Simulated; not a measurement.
**Al2O3: one candidate of a structure search**

The task: take a trial cell of Al2O3 to zero force and stress.

Program: an electronic-structure code. Level of theory: DFT PBE+D3(BJ), scalar-relativistic, plane waves, PAW. These are calculated values, not measurements.

## Step 1: Starting point

Symmetry: P6_3/mmc, No. 194, hexagonal system. The conventional cell has a = 2.961 Å, b = 2.961 Å, c = 14.091 Å, α = 90.00°, β = 90.00°, γ = 120.00°. Al (site symmetry 3m) is surrounded by 6 O at 1.97 to 2.11 Å. O (site symmetry -3m) has 6 Al at 2.11 Å as nearest neighbours. O (site symmetry 3m) is surrounded by 3 Al at 1.97 Å.

Coordinates:

```xyz
10
Lattice="2.9613 0.0000 0.0000 -1.4807 2.5646 0.0000 0.0000 0.0000 14.0911" Properties=species:S:1:pos:R:3 pbc="T T T"
Al    1.4807    0.8549    1.2295
Al    0.0000    1.7097   12.8616
Al    0.0000    1.7097    8.2751
Al    1.4807    0.8549    5.8160
O     0.0000    0.0000    0.0000
O     0.0000    1.7097    2.2178
O     1.4807    0.8549   11.8733
O     0.0000    0.0000    7.0456
O     1.4807    0.8549    9.2633
O     0.0000    1.7097    4.8278
```

Recipe of the guess: sheets of the Ni2O3 type stacked in turn (P6_3/mmc, No. 194). The dimensions are guesses.

## Step 2: Probe: one point on a coarse mesh

File input.yaml:

```yaml
crystal:
  lattice:
    - [2.96131882, 0.0, 0.0]
    - [-1.48065941, 2.56457733, 0.0]
    - [0.0, 0.0, 14.09110529]
  atoms:
    - { symbol: Al, position: [0.66666667, 0.33333333, 0.08725586] }
    - { symbol: Al, position: [0.33333333, 0.66666667, 0.91274414] }
    - { symbol: Al, position: [0.33333333, 0.66666667, 0.58725586] }
    - { symbol: Al, position: [0.66666667, 0.33333333, 0.41274414] }
    - { symbol: O, position: [0.0, 0.0, 0.0] }
    - { symbol: O, position: [0.33333333, 0.66666667, 0.15738839] }
    - { symbol: O, position: [0.66666667, 0.33333333, 0.84261161] }
    - { symbol: O, position: [0.0, 0.0, 0.5] }
    - { symbol: O, position: [0.66666667, 0.33333333, 0.65738839] }
    - { symbol: O, position: [0.33333333, 0.66666667, 0.34261161] }
basis:
  ecutwfc: 420
kpoints:
  mp_grid: { grid: [6, 6, 2] }
hamiltonian:
  xc: pbe
  dispersion: d3bj
scf:
  occupations: { method: gaussian, width: 0.1 }
  lower_state_search: "off"
output:
  forces: true
  stress: true
  eigenvalues: true
```

The run is started by

```bash
$ dft run input.yaml --threads 1 --pin off --max-ram 2048MiB --backend cpu --events-out ev --progress --plain --runs-dir out
```

Output, cut to the lines that bear on the results:

```text
[...]
SCF converged after 8 iterations
Free energy (F): -5565.507295 eV
[...]
E sigma→0 (E₀):  -5565.507295 eV
Fermi energy:    6.484339 eV
[...]
--- Forces (eV/Å), atoms counted from 1 ---
  atom   1  Al    -0.00000000    -0.00000000     6.15137478
  atom   2  Al    -0.00000000     0.00000000    -6.15137478
  atom   3  Al    -0.00000000     0.00000000     6.15137478
  atom   4  Al    -0.00000000    -0.00000000    -6.15137478
  atom   5  O      0.00000000    -0.00000000    -0.00000000
  atom   6  O      0.00000000    -0.00000000    -4.92151777
  atom   7  O      0.00000000     0.00000000     4.92151777
  atom   8  O      0.00000000     0.00000000     0.00000000
[...]
--- Stress (GPa, compression-positive) ---
      -20.201807       0.000000       0.000000
       -0.000000     -20.201807       0.000000
        0.000000       0.000000     -13.825018
  P = ⅓ Tr σ = -18.0762 GPa (-180.762 kbar)
--- Band table (eV; the first three rows and the last of 14) ---
[...]
```

It took 1.2 s on 1 thread of AMD EPYC 9R45 (Zen 5), shared host; peak memory 0.37 GiB.

Read-out: pressure -18.1 GPa, largest force 6.15 eV/Å, gap on this mesh 1.91 eV. A cheap, loose relaxation comes first.

## Step 3: A loose first relaxation

Changes to input.yaml since step 2:

```diff
@@ -30 +30,6 @@
   eigenvalues: true
+relax:
+  adjacent_minimum: "off"
+  f_tol: 0.04
+  max_steps: 70
+  cell: { stress_tol: 0.4 }
```

The run is started by

```bash
$ dft run input.yaml --threads 1 --pin off --max-ram 2048MiB --backend cpu --events-out ev --progress --plain --runs-dir out
```

Output:

```text
Warning: RAYON_NUM_THREADS=1 ignored (pool sized by the plan → 1); use --threads N
Engine: dft, x86_64-unknown-linux-gnu
Pseudopotentials: kind: paw
Pseudopotential: Al, paw, valence charge 3, recommended cutoff 420 eV (normal), Al.paw
Pseudopotential: O, paw, valence charge 6, recommended cutoff 420 eV (normal), O.paw
Functional definition: PBE
  parameter kappa = 0.804
  parameter beta = 0.06672455060314922
  exchange = pbe_x(kappa = kappa, mu = beta*pi^2/3)
  correlation = pbe_c(beta = beta)
Crystal: 10 atoms, lattice volume = 107.015 Å³
Basis set: ecut = 420 eV, 2027 PW (Γ), exchange–correlation on 40×40×192 points (8 copies of the dense FFT grid, shifted against one another)
Bands: 34, of which v1, the nominal top of the filled ones, is band 24 counted from 1 (23 counted from 0)
Symmetry: 24 space group operations
Space group: P63/mmc (ITA 194), of the structure as read, at distance tolerance 4.7e-5 Å
k-points: 14 of 72
Non-local potential: Al, projectors of the file, l = 0: 2, l = 1: 2, l = 2: 1
Non-local potential: O, projectors of the file, l = 0: 2, l = 1: 2, l = 2: 1
PAW form: soft (Blöchl's): semilocal exchange-correlation on the pseudo side does not see the compensation charge
PAW one-centre angular grid: Al, 110 points (default); XC on 64 Gauss nodes
PAW one-centre angular grid: O, 110 points (default); XC on 64 Gauss nodes
Initial density: superposition of atomic densities (neutral atoms: chi_scale 0, normalization atom), corrected by the library's trained network
Initial wavefunctions: pseudopotential atomic-orbital guess
Functional: x = pbe(κ = 0.804, μ = 0.2195149727645171), c = pbe(β = 0.06672455060314922)
SCF iter   1: F=—  HF=-5565.567893 eV  |F-HF|=—  |Δ(HF+E_count)|=         —  Δρ=9.46e-3  dr2=2.93e-1  ethr=1.77e-3  ⟨swp⟩=8.7  Hψ=2725  notcnv=0  defer=9
preconditioner: auto → none  [insulator: Δε(μ)=2.203 eV  Ē_g=14.697 eV  σ=0.100 eV  W_gap=1.00  n_scr=10 (ndim 8)  ℏωp=24.9 eV  f_vac=0.060  D(μ)=0.00/eV (n_scr^D=0)  ε∞_Penn≈3.9]
SCF iter   2: F=—  HF=-5565.628013 eV  |F-HF|=—  |Δ(HF+E_count)|=   6.01e-2  Δρ=2.12e-2  dr2=6.79e-1  ethr=6.10e-4  ⟨swp⟩=3.6  Hψ=1024  notcnv=0  defer=54  recentre
SCF iter   3: F=—  HF=-5565.509192 eV  |F-HF|=—  |Δ(HF+E_count)|=   1.19e-1  Δρ=2.05e-3  dr2=7.82e-3  ethr=6.10e-4  ⟨swp⟩=2.4  Hψ=840  notcnv=0  defer=52
SCF iter   4: F=—  HF=-5565.507731 eV  |F-HF|=—  |Δ(HF+E_count)|=   1.46e-3  Δρ=6.29e-4  dr2=2.11e-4  ethr=1.63e-5  ⟨swp⟩=2.4  Hψ=814  notcnv=0  defer=52
SCF iter   5: F=—  HF=-5565.507778 eV  |F-HF|=—  |Δ(HF+E_count)|=   4.68e-5  Δρ=1.82e-4  dr2=1.90e-5  ethr=4.40e-7  ⟨swp⟩=2.4  Hψ=780  notcnv=0  defer=52
SCF iter   6: F=—  HF=-5565.507295 eV  |F-HF|=—  |Δ(HF+E_count)|=   4.83e-4  Δρ=7.81e-5  dr2=3.75e-6  ethr=3.96e-8  ⟨swp⟩=2.1  Hψ=764  notcnv=0  defer=52
SCF iter   7: F=—  HF=-5565.507295 eV  |F-HF|=—  |Δ(HF+E_count)|=   2.44e-7  Δρ=1.58e-5  dr2=1.22e-7  ethr=7.82e-9  ⟨swp⟩=2.6  Hψ=776  notcnv=0  defer=52
SCF iter   8: F=-5565.507295 eV  HF=-5565.507295 eV  |F-HF|=9.82e-10  |Δ(HF+E_count)|=   7.19e-8  Δρ=2.72e-6  dr2=5.47e-9  ethr=2.08e-10  ⟨swp⟩=13.1  Hψ=2352  notcnv=0
SCF 1 converged in 8 iterations: F = -5565.507295 eV  dr2 = 5.47e-9
relax step   1: F+E_penalty+E_count = -5565.50729512 eV  Δ(F+E_penalty+E_count) = +0.000e0 eV  max|allowed force component| = 6.151e0 eV/Å  Δτ_max = 0.0000 Å  P = -18.076 GPa  Ω = 107.015 Å³  (8 SCF iters, dr2 threshold 1.00e-7 eV, accepted)
Crystal: 10 atoms, lattice volume = 110.456 Å³
Basis set: ecut = 420 eV, 2137 PW (Γ), exchange–correlation on 40×40×192 points (8 copies of the dense FFT grid, shifted against one another)
Initial density: handed on by an earlier stage of this run
Initial wavefunctions: those handed on with the density
iter 1 solved again at ethr=1.40e-3 eV; its pass at ethr=3.10e-3 eV (dr2=6.71e-1 eV) is discarded
SCF iter   1: F=—  HF=-5568.995402 eV  |F-HF|=—  |Δ(HF+E_count)|=         —  Δρ=3.08e-2  dr2=6.73e-1  ethr=1.40e-3  ⟨swp⟩=1.6  Hψ=2894  notcnv=0
preconditioner: auto → none  [insulator: Δε(μ)=3.495 eV  Ē_g=15.495 eV  σ=0.100 eV  W_gap=1.00  n_scr=10 (ndim 8)  ℏωp=24.5 eV  f_vac=0.103  D(μ)=0.00/eV (n_scr^D=0)  ε∞_Penn≈3.5]
SCF iter   2: F=—  HF=-5568.779212 eV  |F-HF|=—  |Δ(HF+E_count)|=   2.16e-1  Δρ=9.25e-3  dr2=6.09e-2  ethr=1.40e-3  ⟨swp⟩=3.4  Hψ=1005  notcnv=0  defer=2
SCF iter   3: F=—  HF=-5568.771264 eV  |F-HF|=—  |Δ(HF+E_count)|=   7.95e-3  Δρ=5.06e-3  dr2=1.59e-2  ethr=1.27e-4  ⟨swp⟩=2.2  Hψ=862  notcnv=0  defer=7
SCF iter   4: F=—  HF=-5568.770126 eV  |F-HF|=—  |Δ(HF+E_count)|=   1.14e-3  Δρ=2.50e-3  dr2=2.78e-3  ethr=3.32e-5  ⟨swp⟩=2.4  Hψ=751  notcnv=0  defer=8
SCF iter   5: F=—  HF=-5568.770611 eV  |F-HF|=—  |Δ(HF+E_count)|=   4.85e-4  Δρ=1.29e-3  dr2=7.50e-4  ethr=5.78e-6  ⟨swp⟩=2.1  Hψ=694  notcnv=0  defer=8
SCF iter   6: F=—  HF=-5568.770412 eV  |F-HF|=—  |Δ(HF+E_count)|=   1.99e-4  Δρ=2.69e-4  dr2=2.83e-5  ethr=1.56e-6  ⟨swp⟩=2.6  Hψ=709  notcnv=0  defer=8
SCF iter   7: F=—  HF=-5568.770426 eV  |F-HF|=—  |Δ(HF+E_count)|=   1.41e-5  Δρ=5.45e-5  dr2=1.45e-6  ethr=5.90e-8  ⟨swp⟩=2.1  Hψ=699  notcnv=0  defer=8
SCF iter   8: F=-5568.770427 eV  HF=-5568.770427 eV  |F-HF|=2.39e-9  |Δ(HF+E_count)|=   4.73e-7  Δρ=4.28e-6  dr2=1.26e-8  ethr=2.08e-9  ⟨swp⟩=10.6  Hψ=2506  notcnv=0
SCF 2 converged in 8 iterations: F = -5568.770427 eV  dr2 = 1.26e-8
relax step   2: F+E_penalty+E_count = -5568.77042692 eV  Δ(F+E_penalty+E_count) = -3.263e0 eV  max|allowed force component| = 2.421e0 eV/Å  Δτ_max = 0.1943 Å  P = -14.411 GPa  Ω = 110.456 Å³  energy of the carried Pulay correction = -1.424e-2 eV  (8 SCF iters, dr2 threshold 1.00e-6 eV, accepted)
Crystal: 10 atoms, lattice volume = 101.741 Å³
Basis set: ecut = 420 eV, 1993 PW (Γ), exchange–correlation on 40×40×192 points (8 copies of the dense FFT grid, shifted against one another)
iter 1 solved again at ethr=2.02e-3 eV; its pass at ethr=3.10e-3 eV (dr2=9.68e-1 eV) is discarded
SCF iter   1: F=—  HF=-5569.720877 eV  |F-HF|=—  |Δ(HF+E_count)|=         —  Δρ=3.29e-2  dr2=9.68e-1  ethr=2.02e-3  ⟨swp⟩=1.1  Hψ=2873  notcnv=0
preconditioner: auto → none  [insulator: Δε(μ)=5.539 eV  Ē_g=16.945 eV  σ=0.100 eV  W_gap=1.00  n_scr=10 (ndim 8)  ℏωp=25.5 eV  f_vac=0.097  D(μ)=0.00/eV (n_scr^D=0)  ε∞_Penn≈3.3]
SCF iter   2: F=—  HF=-5569.388657 eV  |F-HF|=—  |Δ(HF+E_count)|=   3.32e-1  Δρ=1.09e-2  dr2=6.06e-2  ethr=2.02e-3  ⟨swp⟩=3.1  Hψ=1001  notcnv=0  defer=2
SCF iter   3: F=—  HF=-5569.368024 eV  |F-HF|=—  |Δ(HF+E_count)|=   2.06e-2  Δρ=3.20e-3  dr2=5.24e-3  ethr=1.26e-4  ⟨swp⟩=2.1  Hψ=878  notcnv=0  defer=26
SCF iter   4: F=—  HF=-5569.367629 eV  |F-HF|=—  |Δ(HF+E_count)|=   3.95e-4  Δρ=1.38e-3  dr2=1.88e-3  ethr=1.09e-5  ⟨swp⟩=2.1  Hψ=709  notcnv=0  defer=26
SCF iter   5: F=—  HF=-5569.367317 eV  |F-HF|=—  |Δ(HF+E_count)|=   3.12e-4  Δρ=7.20e-4  dr2=4.50e-4  ethr=3.92e-6  ⟨swp⟩=2.3  Hψ=727  notcnv=0  defer=27
SCF iter   6: F=—  HF=-5569.366962 eV  |F-HF|=—  |Δ(HF+E_count)|=   3.55e-4  Δρ=1.32e-4  dr2=9.13e-6  ethr=9.38e-7  ⟨swp⟩=2.4  Hψ=679  notcnv=0  defer=27
SCF iter   7: F=—  HF=-5569.366964 eV  |F-HF|=—  |Δ(HF+E_count)|=   2.15e-6  Δρ=5.42e-5  dr2=1.93e-6  ethr=2.08e-9  ⟨swp⟩=11.5  Hψ=2668  notcnv=0
SCF iter   8: F=-5569.366964 eV  HF=-5569.366964 eV  |F-HF|=1.93e-8  |Δ(HF+E_count)|=   5.20e-7  Δρ=8.75e-6  dr2=4.43e-8  ethr=2.08e-9  ⟨swp⟩=5.9  Hψ=1916  notcnv=0
SCF 3 converged in 8 iterations: F = -5569.366964 eV  dr2 = 4.43e-8
relax step   3: F+E_penalty+E_count = -5569.36696360 eV  Δ(F+E_penalty+E_count) = -5.965e-1 eV  max|allowed force component| = 1.587e0 eV/Å  Δτ_max = 0.0709 Å  P = +9.390 GPa  Ω = 101.741 Å³  energy of the carried Pulay correction = +2.274e-2 eV  (8 SCF iters, dr2 threshold 1.00e-6 eV, accepted)
[... 12 lines left out ...]
relax step   4: F+E_penalty+E_count = -5569.63962467 eV  Δ(F+E_penalty+E_count) = -2.727e-1 eV  max|allowed force component| = 3.251e-1 eV/Å  Δτ_max = 0.0916 Å  P = -0.818 GPa  Ω = 101.171 Å³  energy of the carried Pulay correction = +2.527e-2 eV  (7 SCF iters, dr2 threshold 1.00e-6 eV, accepted)
[... 12 lines left out ...]
relax step   5: F+E_penalty+E_count = -5569.64172187 eV  Δ(F+E_penalty+E_count) = -2.097e-3 eV  max|allowed force component| = 1.091e-1 eV/Å  Δτ_max = 0.0846 Å  P = -0.617 GPa  Ω = 105.046 Å³  energy of the carried Pulay correction = +8.357e-3 eV  (7 SCF iters, dr2 threshold 1.00e-6 eV, accepted)
[... 10 lines left out ...]
relax step   6: F+E_penalty+E_count = -5569.65567194 eV  Δ(F+E_penalty+E_count) = -1.395e-2 eV  max|allowed force component| = 3.087e-2 eV/Å  Δτ_max = 0.0247 Å  P = +0.036 GPa  Ω = 103.646 Å³  energy of the carried Pulay correction = +1.439e-2 eV  (6 SCF iters, dr2 threshold 1.00e-6 eV, accepted)
[... 11 lines left out ...]
relax step   7: F+E_penalty+E_count = -5569.65087816 eV  Δ(F+E_penalty+E_count) = +4.794e-3 eV  max|allowed force component| = 3.158e-2 eV/Å  Δτ_max = 0.0000 Å  P = -0.075 GPa  Ω = 103.646 Å³  stress off target by 5.40e-1 GPa  SCF on the basis re-selected at this cell (its energy is not comparable with the rows above)  (6 SCF iters)
[... 10 lines left out ...]
relax step   8: F+E_penalty+E_count = -5569.65215862 eV  Δ(F+E_penalty+E_count) = -1.280e-3 eV  max|allowed force component| = 3.193e-2 eV/Å  Δτ_max = 0.0040 Å  P = +0.156 GPa  Ω = 103.464 Å³  energy of the carried Pulay correction = +7.262e-4 eV  (5 SCF iters, dr2 threshold 7.29e-7 eV, accepted)
iter 1 solved again at ethr=1.79e-7 eV; its pass at ethr=3.10e-3 eV (dr2=8.59e-5 eV) is discarded
SCF iter   1: F=—  HF=-5569.652160 eV  |F-HF|=—  |Δ(HF+E_count)|=         —  Δρ=2.66e-5  dr2=2.17e-7  ethr=1.79e-7  ⟨swp⟩=3.9  Hψ=4143  notcnv=0
preconditioner: auto → none  [insulator: Δε(μ)=4.774 eV  Ē_g=16.362 eV  σ=0.100 eV  W_gap=1.00  n_scr=10 (ndim 8)  ℏωp=25.3 eV  f_vac=0.096  D(μ)=0.00/eV (n_scr^D=0)  ε∞_Penn≈3.4]
SCF iter   2: F=—  HF=-5569.651759 eV  |F-HF|=—  |Δ(HF+E_count)|=   4.01e-4  Δρ=1.37e-5  dr2=5.27e-8  ethr=4.53e-10  ⟨swp⟩=3.0  Hψ=996  notcnv=0
SCF iter   3: F=—  HF=-5569.651759 eV  |F-HF|=—  |Δ(HF+E_count)|=   6.64e-8  Δρ=7.47e-6  dr2=4.03e-8  ethr=1.10e-10  ⟨swp⟩=2.0  Hψ=781  notcnv=0
SCF iter   4: F=-5569.651759 eV  HF=-5569.651759 eV  |F-HF|=9.87e-10  |Δ(HF+E_count)|=   2.04e-9  Δρ=1.33e-6  dr2=1.73e-9  ethr=1.33e-11  ⟨swp⟩=6.1  Hψ=2236  notcnv=0
SCF 9 converged in 4 iterations: F = -5569.651759 eV  dr2 = 1.73e-9
relax step   9: F+E_penalty+E_count = -5569.65175884 eV  Δ(F+E_penalty+E_count) = +3.998e-4 eV  max|allowed force component| = 3.206e-2 eV/Å  Δτ_max = 0.0000 Å  P = +0.148 GPa  Ω = 103.464 Å³  stress off target by 2.15e-1 GPa  SCF on the basis re-selected at this cell (its energy is not comparable with the rows above)  (4 SCF iters)
basis re-selected at this cell: Δ(F+E_penalty+E_count) = +3.998e-4 eV, ΔP = -0.008 GPa vs the last step (what re-selecting the basis moved, of the pressure what is left beyond the Pulay correction that the steps carried, after the strain that the cell walked since its last selection, with what the two solves' SCF thresholds leave and, on support functions, any second-order correction that the steps lacked; it is no measure of the basis error at this ecutwfc). This SCF's stress stands 2.15e-1 GPa from its target on what of the cell is left free (relax.cell.stress_tol is 4.00e-1 GPa) and its largest allowed force component is 3.21e-2 eV/Å (relax.f_tol is 4.00e-2 eV/Å): within both
SCF converged after 4 iterations
Free energy (F): -5569.651759 eV
Harris-Foulkes:  -5569.651759 eV  (|F-HF|=9.87e-10)
Internal energy: -5569.651759 eV  (E = F + TS)
E sigma→0 (E₀):  -5569.651759 eV
Fermi energy:    7.570346 eV
--- Per-component energies (eV) ---
  E_band       = -58.663936
  E_kinetic    = 1175.755881
  E_local      = -2718.704269  (includes V_loc(G=0)·N_el)
  E_nonlocal   = 324.944008
  E_hartree    = 1042.931126
  E_xc         = -611.531366
  E_vxc        = -694.033893  (∫ρ·V_xc dr)
  E_paw        = -2821.009217  (= ΣΔE_a)
  E_vpaw       = -232.502965  (= ΣTr[D̂ρ^β])
  E_aug_tail   = 0.015056  (compensation charges beyond the density's cutoff)
  E_ewald      = -1960.104376
  E_disp       = -1.948602  (pairwise vdW)
  E_smearing   = -0.000000  (= −TS)
  E_closure    = 0.000000  (closes the sum)
  Σ components = -5569.651759   (vs F -5569.651759, Δ=0.00e0)
--- Forces (eV/Å), atoms counted from 1 ---
  atom   1  Al     0.00000000     0.00000000     0.03206317
  atom   2  Al     0.00000000    -0.00000000    -0.03206317
  atom   3  Al    -0.00000000    -0.00000000     0.03206317
  atom   4  Al    -0.00000000     0.00000000    -0.03206317
  atom   5  O      0.00000000     0.00000000    -0.00000000
  atom   6  O     -0.00000000    -0.00000000    -0.01820379
  atom   7  O      0.00000000     0.00000000     0.01820379
  atom   8  O     -0.00000000     0.00000000     0.00000000
  atom   9  O      0.00000000     0.00000000    -0.01820379
  atom  10  O      0.00000000    -0.00000000     0.01820379
  max |Σ_I F_I| component: 2.78e-17 eV/Å
--- Stress (GPa, compression-positive) ---
        0.214674       0.000000       0.000000
        0.000000       0.214674      -0.000000
        0.000000      -0.000000       0.014674
  P = ⅓ Tr σ = 0.1480 GPa (1.480 kbar)
--- Band table (eV; the first three rows and the last of 14) ---
  k-point 0: bands = ["-13.9749", "-13.9577", "-12.7231", "-12.6619", "-11.6263", "-11.5748", "-0.2610", "-0.0808", "2.5431", "3.2499", "3.4143", "3.4143", "3.4275", "3.4275", "3.7813", "3.7813", "3.8069", "3.8069", "4.3142", "4.3142", "4.3270", "4.3270", "4.3521", "5.0600", "9.9555", "10.5207", "12.4180", "12.8329", "13.4061", "13.5827", "17.0256", "17.4013", "18.8587", "19.2155"]
  k-point 1: bands = ["-13.9665", "-13.9665", "-12.6930", "-12.6930", "-11.5999", "-11.5999", "-0.1758", "-0.1758", "2.8452", "2.8452", "3.4207", "3.4207", "3.4207", "3.4207", "3.7941", "3.7941", "3.7941", "3.7941", "4.3209", "4.3209", "4.3209", "4.3209", "4.7587", "4.7587", "10.2178", "10.2178", "12.6648", "12.6648", "13.4725", "13.4725", "17.2241", "17.2241", "18.9859", "18.9859"]
  k-point 2: bands = ["-13.6375", "-13.6210", "-12.4736", "-12.4155", "-11.5118", "-11.4646", "-0.0768", "0.0377", "1.6587", "1.8404", "2.5639", "2.7499", "2.7550", "2.9122", "3.0822", "3.0957", "3.5913", "3.6206", "3.7173", "4.2088", "4.2223", "4.2385", "4.7358", "5.1814", "11.3587", "11.7707", "13.1497", "13.7894", "14.2726", "14.6584", "16.2084", "16.7766", "16.8078", "17.9791"]
  k-point 13: bands = ["-11.8165", "-11.8165", "-11.4772", "-11.4772", "-11.4349", "-11.4349", "-0.2049", "-0.2049", "-0.1954", "-0.1954", "-0.1898", "-0.1898", "1.2242", "1.2242", "1.6432", "1.6432", "1.6937", "1.6937", "3.5839", "3.5839", "4.2620", "4.2620", "4.6536", "4.6536", "14.7870", "14.7870", "14.8783", "14.8783", "15.8813", "15.8813", "16.9165", "16.9165", "17.5624", "17.5624"]
--- Relaxed structure (7 steps of the walk, 7 accepted, 2 SCFs on fresh bases) ---
  F+E_penalty+E_count = -5569.65175884 eV   max|allowed force component| = 3.206e-2 eV/Å   (the final SCF, on the basis selected at the relaxed cell)
  cell:  # Å, volume = 103.4641 Å³
    - [2.869520081913765, 0.0, 0.0]
    - [-1.4347600409568826, 2.4850772876069236, 0.0]
    - [0.0, 0.0, 14.509107229355221]
  atoms:
    - { symbol: Al, position: [0.6666666666666666, 0.3333333333333333, 0.09423147236682058] }
    - { symbol: Al, position: [0.3333333333333333, 0.6666666666666666, 0.9057685276331793] }
    - { symbol: Al, position: [0.3333333333333333, 0.6666666666666666, 0.5942314723668205] }
    - { symbol: Al, position: [0.6666666666666666, 0.3333333333333333, 0.40576852763317933] }
    - { symbol: O, position: [-9.909783896472968e-34, 3.1165405623212797e-34, -5.909169304552601e-19] }
    - { symbol: O, position: [0.3333333333333333, 0.6666666666666666, 0.14153072475218742] }
    - { symbol: O, position: [0.6666666666666666, 0.3333333333333333, 0.8584692752478126] }
    - { symbol: O, position: [-9.120780014010097e-34, 5.99527280864214e-34, 0.49999999999999994] }
    - { symbol: O, position: [0.6666666666666666, 0.3333333333333333, 0.6415307247521874] }
    - { symbol: O, position: [0.3333333333333333, 0.6666666666666666, 0.35846927524781247] }
```

Run time: 11 s. Hardware: 1 thread of AMD EPYC 9R45 (Zen 5), shared host; peak memory 0.43 GiB.

The steps of the relaxation:

| step | E - E(step 1) (eV/cell) | largest force component (eV/Å) | pressure (GPa) | volume (Å³) |
| --- | --- | --- | --- | --- |
| 1 | 0.0000 | 6.1514 | -18.08 | 107.02 |
| 2 | -3.2631 | 2.4210 | -14.41 | 110.46 |
| 3 | -3.8597 | 1.5875 | 9.39 | 101.74 |
| 4 | -4.1323 | 0.3251 | -0.82 | 101.17 |
| 5 | -4.1344 | 0.1091 | -0.62 | 105.05 |
| 6 | -4.1484 | 0.0309 | 0.04 | 103.65 |
| 7 | -4.1436 | 0.0316 | -0.08 | 103.65 |
| 8 | -4.1449 | 0.0319 | 0.16 | 103.46 |
| 9 | -4.1445 | 0.0321 | 0.15 | 103.46 |

Step 1 is the start. Steps 7, 9 each repeat the geometry before them on a plane-wave basis chosen anew, so the energy can jump there without any move.

|  | before | after | change |
| --- | --- | --- | --- |
| a (Å) | 2.961 | 2.870 | -3.1 % |
| b (Å) | 2.961 | 2.870 | -3.1 % |
| c (Å) | 14.091 | 14.509 | +3.0 % |
| volume (Å³/atom) | 10.70 | 10.35 | -3.3 % |
| shortest distance (Å) | 1.975 | 1.793 | -9.2 % |
| space group (0.01 Å) | P6_3/mmc | P6_3/mmc | same |

Forces and stress were held to the start's 24 operations: a distortion of lower symmetry was not tested.

(Continued in part 2 of 3.)
